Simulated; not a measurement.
# FeSi: relaxing cell and atoms and single point, part 2 of 2

The task, for FeSi: 2 runs in a chain (relaxing cell and atoms and single point).

DFT PBE, scalar-relativistic, plane waves, PAW, and further levels as typed in the inputs.

### 3 Single point: HSE06, mesh 6×6×6

It takes the final geometry of step 2.

input.yaml reads:

```yaml
crystal:
  lattice:
    - [4.4480466256, 0.0, 0.0]
    - [0.0, 4.4480466256, 0.0]
    - [0.0, 0.0, 4.4480466256]
  atoms:
    - { symbol: Fe, position: [0.1360000092, 0.1360000092, 0.1360000092] }
    - { symbol: Fe, position: [0.3639999908, 0.8639999908, 0.6360000092] }
    - { symbol: Fe, position: [0.6360000092, 0.3639999908, 0.8639999908] }
    - { symbol: Fe, position: [0.8639999908, 0.6360000092, 0.3639999908] }
    - { symbol: Si, position: [0.8407286525, 0.8407286525, 0.8407286525] }
    - { symbol: Si, position: [0.6592713475, 0.1592713475, 0.3407286525] }
    - { symbol: Si, position: [0.3407286525, 0.6592713475, 0.1592713475] }
    - { symbol: Si, position: [0.1592713475, 0.3407286525, 0.6592713475] }
scf:
  occupations: { method: gaussian, width: 0.02 }
output:
  eigenvalues: true
hamiltonian:
  xc: hse06
kpoints:
  mp_grid: { grid: [6, 6, 6] }
```

Started as:

```
$ dft run input.yaml --threads 8 --pin off --max-ram 16384MiB --backend cpu --events-out ev --progress --plain --runs-dir out
```

Log, shortened:

```text
Warning: RAYON_NUM_THREADS=8 ignored (pool sized by the plan → 8); use --threads N
[...]
Pseudopotentials: kind: paw
Pseudopotential: Fe, paw, valence charge 16, recommended cutoff 420 eV (normal), Fe.paw
Pseudopotential: Si, paw, valence charge 4, recommended cutoff 420 eV (normal), Si.paw
Functional definition: HSE06
[...]
Crystal: 8 atoms, lattice volume = 88.005 Å³
Basis set: ecut = 420 eV, 1743 PW (Γ)
Bands: 48, of which v1, the nominal top of the filled ones, is band 40 counted from 1 (39 counted from 0)
Symmetry: 12 space group operations
Space group: P213 (ITA 198), of the structure as read, at distance tolerance 4.4e-5 Å
k-points: 24 of 216 (time reversal used)
[...]
SCF iter   1: F=—  HF=-20469.274172 eV  |F-HF|=—  |Δ(HF+E_count)|=         —  Δρ=1.26e-2  dr2=3.79e-2  ethr=1.77e-3  ⟨swp⟩=8.2  Hψ=5568  notcnv=0
[...]
SCF 1 stopped early in 5 iterations: F = -20469.263096 eV  dr2 = 1.52e-6
[...]
hybrid outer 1: dexx = +5.544e-1 eV, tail = 1.41e-3 eV
[...]
Frozen-core exchange: fock
[...]
hybrid outer 2: dexx = +5.478e-5 eV, tail = 1.31e-6 eV, Δε = 1.27e-2 eV (about 6.94e-4 eV left of the loop's levels)
[...]
Frozen-core exchange: fock
[...]
SCF iter   2: F=-20461.332729 eV  HF=-20461.332729 eV  |F-HF|=5.95e-8  |Δ(HF+E_count)|=   1.36e-7  Δρ=1.63e-5  dr2=7.54e-8  ethr=7.69e-11  ⟨swp⟩=4.9  Hψ=3603  notcnv=0  defer=6
[...]
hybrid outer 3: dexx = +2.034e-7 eV, tail = 2.21e-7 eV, Δε = 4.75e-4 eV (about 3.33e-4 eV left of the loop's levels)
hybrid SCF converged: 3 outer / 17 inner (+5 warm-up), last move |dexx| = 2.03e-7 eV, tail = 2.21e-7 eV
Stability not checked: this state was not tested for a lower state beside it, because the functional holds exact exchange (a hybrid, or Hartree-Fock), whose exchange loop this test does not read (fock_operator; see scf.lower_state_search)
Free energy (F): -20461.332729 eV
Frozen-core exchange: fock
[...]
E sigma→0 (E₀):  -20461.332729 eV
Fermi energy:    16.682465 eV
[...]
--- Band table (eV; the first three rows and the last of 24) ---
[...]
```

It took 17 s on 8 threads of Intel Xeon 6975P-C (Granite Rapids), shared host; peak memory 4 GiB.

### 4 Results

What follows sums up all 2 parts.

```
step  level    k mesh  volume (Å³/atom)  pressure (GPa)  energy (eV)  gap on the mesh (eV)  time
   2    PBE  10×10×10             11.00             0.0   -20469.269                  0.16  16 s
   3  HSE06     6×6×6             11.00             n/a   -20461.333                  1.45  17 s
```

Totals of different systems or levels have different zeros; only balanced differences at one level mean anything.

| quantity | value |
| --- | --- |
| relaxed cell, step 2 | a = 4.448 Å, b = 4.448 Å, c = 4.448 Å, α = 90.00°, β = 90.00°, γ = 90.00° |

**Reading.** Against the measured lattice constant a of FeSi, 4.4845 Å (300 K; powder; “Near coincidence of metal-insulator transition and quantum critical fluctuations: Electronic ground state and magnetic order in Fe1-xCoxSi”, 2023, arxiv:2303.13999), the calculated 4.448 Å is off by -0.8 %. 4 values of this kind are on record (4.4845 to 4.495 Å); this one was drawn at random among those near their median, those with a stated uncertainty first. That is the cell relaxed with PBE, without thermal expansion or zero-point motion.
